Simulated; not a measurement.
# Ta: symmetry broken, then relaxed

The task, for Ta: disturb the structure and relax it again.

Program: an electronic-structure code. Level of theory: DFT PBEsol, scalar-relativistic, plane waves, PAW. These are calculated values, not measurements.

2 further runs of the same task are left out: 2 set aside as unsound or not needed.

### 1 The structure to begin with

The structure is cubic, space group Fm-3m (No. 225). The conventional cell has a = 4.176 Å, b = 4.176 Å, c = 4.176 Å, α = 90.00°, β = 90.00°, γ = 90.00°. Ta (site symmetry m-3m) has 12 Ta at 2.95 Å in its first shell of neighbours.

Structure file:

```cif
data_structure
_symmetry_space_group_name_H-M 'Fm-3m'
_symmetry_Int_Tables_number 225
_cell_length_a 4.1756
_cell_length_b 4.1756
_cell_length_c 4.1756
_cell_angle_alpha 90.000
_cell_angle_beta 90.000
_cell_angle_gamma 90.000
_cell_volume 72.80
loop_
_atom_site_label
_atom_site_type_symbol
_atom_site_symmetry_multiplicity
_atom_site_Wyckoff_symbol
_atom_site_fract_x
_atom_site_fract_y
_atom_site_fract_z
_atom_site_occupancy
Ta1 Ta 4 a 0.00000 0.00000 0.00000 1
```

It is built from the cell relaxed beforehand with the same method (18.20 Å³/atom).

### 2 Zero of energy

The cell is repeated 2 times, 2 atoms in all. The reference gives a free energy of -19612.4823 eV, pressure 0.21 GPa, largest force 0.000 eV/Å and gap on the mesh none (metal). It was computed beforehand with the settings of the runs below.

### 3 The disturbance

All atoms moved at random, sigma 0.02 Å a component. Displacements in the unstrained cell, with the mean shift removed:

```csv
atom,ux (Å),uy (Å),uz (Å)
Ta1,-0.030,0.010,-0.022
Ta2,0.030,-0.010,0.022
```

### 4 The disturbed cell, one point

The input, input.yaml:

```yaml
crystal:
  lattice:
    - [0.0, -2.0877952331, -2.0877952331]
    - [-2.0877952331, 0.0, -2.0877952331]
    - [2.0877952331, 2.0877952331, -4.1755904661]
  atoms:
    - { symbol: Ta, position: [0.495526431, 0.5145603023, 0.5002773015] }
    - { symbol: Ta, position: [0.004473569, -0.0145603023, -0.0002773015] }
basis:
  ecutwfc: 420
kpoints:
  mp_grid: { grid: [12, 12, 14] }
hamiltonian:
  xc: pbesol
scf:
  occupations: { method: gaussian, width: 0.15 }
output:
  forces: true
  stress: true
  eigenvalues: true
```

Started as:

```console
$ dft run input.yaml --threads 2 --pin off --max-ram 5120MiB --backend cpu --events-out ev --progress --plain --runs-dir out
```

What it wrote, cut to the lines that bear on the results:

```text
Warning: RAYON_NUM_THREADS=2 ignored (pool sized by the plan → 2); use --threads N
[...]
Pseudopotentials: kind: paw
Pseudopotential: Ta, paw, valence charge 13, recommended cutoff 420 eV (normal), Ta.paw
Functional definition: PBEsol
[...]
Crystal: 2 atoms, lattice volume = 36.402 Å³
Basis set: ecut = 420 eV, 683 PW (Γ), exchange–correlation on 40×40×72 points (8 copies of the dense FFT grid, shifted against one another)
Bands: 17, of which v1, the nominal top of the filled ones, is band 13 counted from 1 (12 counted from 0)
Symmetry: 2 space group operations
Space group: P-1 (ITA 2), of the structure as read, at distance tolerance 3.3e-5 Å
k-points: 1012 of 2016
[...]
SCF iter   1: F=—  HF=-19612.480933 eV  |F-HF|=—  |Δ(HF+E_count)|=         —  Δρ=2.70e-3  dr2=1.11e-3  ethr=1.77e-3  ⟨swp⟩=5.1  Hψ=75429  notcnv=0
[...]
SCF iter   7: F=-19612.480948 eV  HF=-19612.480948 eV  |F-HF|=3.38e-9  |Δ(HF+E_count)|=   4.07e-8  Δρ=3.93e-6  dr2=4.14e-9  ethr=3.85e-10  ⟨swp⟩=4.2  Hψ=57087  notcnv=0
[...]
SCF converged after 7 iterations
Free energy (F): -19612.480948 eV
[...]
E sigma→0 (E₀):  -19612.469236 eV
Entropy (-TS):   -0.023424 eV (-11.712 meV/atom)
Fermi energy:    18.614348 eV
[...]
--- Forces (eV/Å), atoms counted from 1 ---
  atom   1  Ta     0.00803207    -0.02709975     0.03768324
  atom   2  Ta    -0.00803207     0.02709975    -0.03768324
[...]
--- Stress (GPa, compression-positive) ---
        0.062039      -0.031138       0.108390
       -0.031138       0.354302      -0.064246
        0.108390      -0.064246       0.193221
  P = ⅓ Tr σ = 0.2032 GPa (2.032 kbar)
--- Band table (eV; the first three rows and the last of 1012) ---
  k-point 0: bands = ["-48.8344", "-48.7314", "-15.9393", "-14.9455", "-14.9447", "-14.7983", "-14.7959", "-14.7947", "10.3773", "13.8823", "18.8092", "18.8176", "19.0367", "19.0587", "19.0647", "19.4407", "22.1555"]
[...]
```

It took 16 s on 2 threads of Arm Neoverse V1, shared host; peak memory 0.73 GiB.

### 5 Relaxing from there

Edit input.yaml of step 4 so:

```diff
@@ -20 +20,5 @@
   eigenvalues: true
+relax:
+  adjacent_minimum: "off"
+  f_tol: 0.01
+  max_steps: 80
```

Started as:

```console
$ dft run input.yaml --threads 2 --pin off --max-ram 5120MiB --backend cpu --events-out ev --progress --plain --runs-dir out
```

What it wrote, cut to the lines that bear on the results:

```text
Warning: output.stress: scf.convergence.dr2_threshold = 1e-7 eV (the SCF's general default) is looser than the 2e-10 eV advised for a printed stress (1e-10 eV for each atom of the cell: 2). What an SCF threshold leaves in a stress goes as its square root, and in the free energy as the [...]
Warning: RAYON_NUM_THREADS=2 ignored (pool sized by the plan → 2); use --threads N
[...]
[... 3 set-up lines as earlier in the session ...]
[...]
Crystal: 2 atoms, lattice volume = 36.402 Å³
Basis set: ecut = 420 eV, 683 PW (Γ), exchange–correlation on 40×40×72 points (8 copies of the dense FFT grid, shifted against one another)
Bands: 17, of which v1, the nominal top of the filled ones, is band 13 counted from 1 (12 counted from 0)
[... 2 set-up lines as earlier in the session ...]
k-points: 1012 of 2016
[...]
SCF converged after 6 iterations
Free energy (F): -19612.482298 eV
[...]
E sigma→0 (E₀):  -19612.470632 eV
Entropy (-TS):   -0.023334 eV (-11.667 meV/atom)
Fermi energy:    18.614803 eV
[...]
--- Forces (eV/Å), atoms counted from 1 ---
  atom   1  Ta     0.00139441    -0.00057341     0.00124918
  atom   2  Ta    -0.00139441     0.00057341    -0.00124918
[...]
--- Stress (GPa, compression-positive) ---
        0.215262      -0.120750       0.115682
       -0.120750       0.216208       0.115104
        0.115682       0.115104       0.195929
  P = ⅓ Tr σ = 0.2091 GPa (2.091 kbar)
--- Band table (eV; the first three rows and the last of 1012) ---
  k-point 0: bands = ["-48.8343", "-48.7319", "-15.9357", "-14.9460", "-14.9460", "-14.7987", "-14.7957", "-14.7957", "10.3768", "13.8791", "18.8066", "18.8067", "19.0513", "19.0527", "19.0528", "19.4373", "22.1732"]
[...]
--- Relaxed structure (4 steps of the walk, 4 accepted, 0 SCFs on fresh bases) ---
  F+E_penalty+E_count = -19612.48229842 eV   max|allowed force component| = 1.394e-3 eV/Å
  atoms:
    - { symbol: Ta, position: [0.4997669820167634, 0.5008275861216583, 0.500002250243859] }
    - { symbol: Ta, position: [0.00023301798323663444, -0.0008275861216582984, -2.2502438589457323e-6] }
```

Run time: 68 s. Hardware: 2 threads of Arm Neoverse V1, shared host; peak memory 0.77 GiB.

Relaxation path:

| step | energy from step 1 (eV/cell) | largest force component (eV/Å) |
| --- | --- | --- |
| 1 | 0.0000 | 0.0379 |
| 2 | -0.0004 | 0.0812 |
| 3 | -0.0013 | 0.0014 |
| 4 | -0.0013 | 0.0014 |

Step 1 is the start.

### 6 The undisturbed cell

The input, input.yaml:

```yaml
crystal:
  lattice:
    - [0.0, 2.0877952331, 2.0877952331]
    - [2.0877952331, 0.0, 2.0877952331]
    - [2.0877952331, 2.0877952331, 0.0]
  atoms:
    - { symbol: Ta, position: [0.0, 0.0, 0.0] }
basis:
  ecutwfc: 420
kpoints:
  mp_grid: { grid: [14, 14, 14] }
hamiltonian:
  xc: pbesol
scf:
  occupations: { method: gaussian, width: 0.15 }
output:
  forces: true
  stress: true
  eigenvalues: true
  write_density: true
  write_potential: true
  elf: true
  volumetric_format: npy
```

Started as:

```console
$ dft run input.yaml --threads 2 --pin off --max-ram 5120MiB --backend cpu --events-out ev --progress --plain --runs-dir out
```

What it wrote, cut to the lines that bear on the results:

```text
Warning: RAYON_NUM_THREADS=2 ignored (pool sized by the plan → 2); use --threads N
[...]
[... 3 set-up lines as earlier in the session ...]
[...]
Crystal: 1 atoms, lattice volume = 18.201 Å³
Basis set: ecut = 420 eV, 339 PW (Γ), exchange–correlation on 40×40×40 points (8 copies of the dense FFT grid, shifted against one another)
Bands: 11, of which v1, the nominal top of the filled ones, is band 7 counted from 1 (6 counted from 0)
Symmetry: 48 space group operations
Space group: Fm-3m (ITA 225), of the structure as read, at distance tolerance 2.6e-5 Å
k-points: 104 of 2744
[...]
SCF iter   1: F=—  HF=-9806.239125 eV  |F-HF|=—  |Δ(HF+E_count)|=         —  Δρ=2.46e-3  dr2=3.58e-4  ethr=1.77e-3  ⟨swp⟩=5.1  Hψ=6307  notcnv=0
[...]
SCF iter   6: F=-9806.239119 eV  HF=-9806.239119 eV  |F-HF|=2.00e-10  |Δ(HF+E_count)|=   2.06e-9  Δρ=2.54e-6  dr2=4.00e-10  ethr=5.14e-11  ⟨swp⟩=5.7  Hψ=5928  notcnv=0
[...]
SCF converged after 6 iterations
Free energy (F): -9806.239119 eV
[...]
E sigma→0 (E₀):  -9806.232469 eV
Entropy (-TS):   -0.013301 eV (-13.301 meV/atom)
Fermi energy:    18.642772 eV
[...]
--- Forces (eV/Å), atoms counted from 1 ---
  atom   1  Ta     0.00000000    -0.00000000     0.00000000
[...]
--- Stress (GPa, compression-positive) ---
        0.014420      -0.000000       0.000000
       -0.000000       0.014420      -0.000000
       -0.000000      -0.000000       0.014420
  P = ⅓ Tr σ = 0.0144 GPa (0.144 kbar)
--- Band table (eV; the first three rows and the last of 104) ---
  k-point 0: bands = ["-48.8304", "-14.7932", "-14.7932", "-14.7932", "10.3767", "19.0532", "19.0532", "19.0532", "22.1755", "22.1755", "30.8840"]
[...]
```

Wall time 1.2 s (2 threads of Arm Neoverse V1, shared host); peak memory 0.28 GiB.

The maps below are laid out on this run's own conventional cell (a, b, c = 4.176, 4.176, 4.176 Å).

Density in a lattice plane of the grid's cell (edges 4.18 and 4.18 Å, at 0.000 of the third edge), which holds Ta.

Values in e/Å³, 12 rows by 12 columns:
```
4.39 4.10 1.84 0.43 0.23 0.20 0.19 0.20 0.23 0.43 1.84 4.10
2.49 1.84 0.74 0.32 0.25 0.23 0.23 0.23 0.24 0.32 0.74 1.84
0.53 0.43 0.32 0.28 0.32 0.43 0.53 0.43 0.32 0.28 0.32 0.43
0.23 0.23 0.25 0.32 0.74 1.84 2.49 1.84 0.74 0.32 0.24 0.23
0.19 0.20 0.23 0.43 1.84 4.10 4.39 4.10 1.84 0.43 0.23 0.20
0.18 0.19 0.23 0.53 2.49 4.39 3.09 4.39 2.49 0.53 0.23 0.19
0.19 0.20 0.23 0.43 1.84 4.10 4.39 4.10 1.84 0.43 0.23 0.20
0.23 0.23 0.24 0.32 0.74 1.84 2.49 1.84 0.74 0.32 0.25 0.23
0.53 0.43 0.32 0.28 0.32 0.43 0.53 0.43 0.32 0.28 0.32 0.43
2.49 1.84 0.74 0.32 0.24 0.23 0.23 0.23 0.25 0.32 0.74 1.84
4.39 4.10 1.84 0.43 0.23 0.20 0.19 0.20 0.23 0.43 1.84 4.10
3.09 4.39 2.49 0.53 0.23 0.19 0.18 0.19 0.23 0.53 2.49 4.39
```
Columns run along the first of these edges and rows up along the second, over one cell in 12 and 12 even steps from the bottom left corner. Atoms in the plane (fractional): Ta at (0.00, 0.00), Ta at (0.50, 0.50).

ELF in the same plane.

Ten even steps from ' ' (0.00) to '@' (0.70):
```
::==%%@@%%++::::--++**######**++--::::++%%@@##==
##%%@@@@##==::--==++**********++==--::==##@@@@%%
@@@@@@##++--::--==++==========++==--::--++##@@@@
****++==------====----::::::----====------==++**
::::::::----==----::::::::::::::----==----::::::
::::----====------==++******++==------====----::
======++==--::--++##@@@@@@@@@@##++--::--==++====
******++==--::==##@@@@%%##%%@@@@##==::--==++****
####**++--::::++%%@@%%==::==##@@%%++::::--++**##
######++--::::++@@@@**..  ..**@@@@++::::--++####
####**++--::::++%%@@##==::==%%@@%%++::::--++**##
******++==--::==##@@@@%%##%%@@@@##==::--==++****
======++==--::--++##@@@@@@@@@@##++--::--==++====
::::----====------==++******++==------====----::
::::::::----==----::::::::::::::----==----::::::
****++==------====----::::::----====------==++**
@@@@@@##++--::--==++==========++==--::--++##@@@@
##%%@@@@##==::--==++**********++==--::==##@@@@%%
::==##@@%%++::::--++**######**++--::::++%%@@%%==
  ..**@@@@++::::--++##########++--::::++@@@@**..
```
Columns run along the first of these edges and rows up along the second, over one cell in 24 and 20 even steps from the bottom left corner. Atoms in the plane (fractional): Ta at (0.00, 0.00), Ta at (0.50, 0.50).

Both are smooth fields of the valence electrons: close to the nuclei they are not physical.

Outside the cores ELF peaks at 0.66 between the atoms, 1.8 Å from Ta.

Reference values: F = -9806.2391 eV; pressure 0.01 GPa; largest force 0.000 eV/Å; gap on the mesh none (metal).

### 7 Breaking the symmetry

Cell sheared at random, sigma 0.06. Displacements in the unstrained cell, with the mean shift removed:

```csv
atom,ux (Å),uy (Å),uz (Å)
Ta1,0.000,0.000,0.000
```

Strain (xx, yy, zz, yz, xz, xy; engineering shear): (-0.0141, -0.0202, 0.0343, 0.0756, 0.0791, -0.0106).

### 8 The disturbed cell, one point

The input, input.yaml:

```yaml
crystal:
  lattice:
    - [0.0714890986, 2.1244988038, 2.2382525063]
    - [2.1409784583, 0.0677961061, 2.2419454989]
    - [2.0473141874, 2.0345275255, 0.1614603769]
  atoms:
    - { symbol: Ta, position: [0.0, 0.0, 0.0] }
basis:
  ecutwfc: 420
kpoints:
  mp_grid: { grid: [14, 14, 14] }
hamiltonian:
  xc: pbesol
scf:
  occupations: { method: gaussian, width: 0.15 }
output:
  forces: true
  stress: true
  eigenvalues: true
```

Started as:

```console
$ dft run input.yaml --threads 2 --pin off --max-ram 5120MiB --backend cpu --events-out ev --progress --plain --runs-dir out
```

What it wrote, cut to the lines that bear on the results:

```text
Warning: RAYON_NUM_THREADS=2 ignored (pool sized by the plan → 2); use --threads N
[...]
[... 3 set-up lines as earlier in the session ...]
[...]
Crystal: 1 atoms, lattice volume = 18.131 Å³
Basis set: ecut = 420 eV, 357 PW (Γ), exchange–correlation on 48×48×40 points (8 copies of the dense FFT grid, shifted against one another)
Bands: 11, of which v1, the nominal top of the filled ones, is band 7 counted from 1 (6 counted from 0)
[... 1 set-up line as earlier in the session ...]
Space group: P-1 (ITA 2), of the structure as read, at distance tolerance 2.6e-5 Å
k-points: 1376 of 2744
[...]
SCF iter   1: F=—  HF=-9806.235399 eV  |F-HF|=—  |Δ(HF+E_count)|=         —  Δρ=4.68e-3  dr2=2.11e-3  ethr=1.77e-3  ⟨swp⟩=5.1  Hψ=83698  notcnv=0
[...]
SCF iter   6: F=-9806.234768 eV  HF=-9806.234768 eV  |F-HF|=5.26e-10  |Δ(HF+E_count)|=   3.49e-8  Δρ=4.51e-6  dr2=1.31e-9  ethr=6.56e-10  ⟨swp⟩=2.7  Hψ=53244  notcnv=0
[...]
SCF converged after 6 iterations
Free energy (F): -9806.234768 eV
[...]
E sigma→0 (E₀):  -9806.227353 eV
Entropy (-TS):   -0.014829 eV (-14.829 meV/atom)
Fermi energy:    18.659677 eV
[...]
--- Forces (eV/Å), atoms counted from 1 ---
  atom   1  Ta     0.00000000     0.00000000     0.00000000
[...]
--- Stress (GPa, compression-positive) ---
       -1.905614       1.326640      -2.259281
        1.326640      -3.015277      -2.298396
       -2.259281      -2.298397       5.526165
  P = ⅓ Tr σ = 0.2018 GPa (2.018 kbar)
--- Band table (eV; the first three rows and the last of 1376) ---
  k-point 0: bands = ["-48.7047", "-14.7567", "-14.6702", "-14.5323", "10.4539", "18.0869", "19.1002", "20.1018", "21.9793", "22.9161", "30.9823"]
[...]
```

It took 8.4 s on 2 threads of Arm Neoverse V1, shared host; peak memory 0.54 GiB.

[end of part 1 of 2]
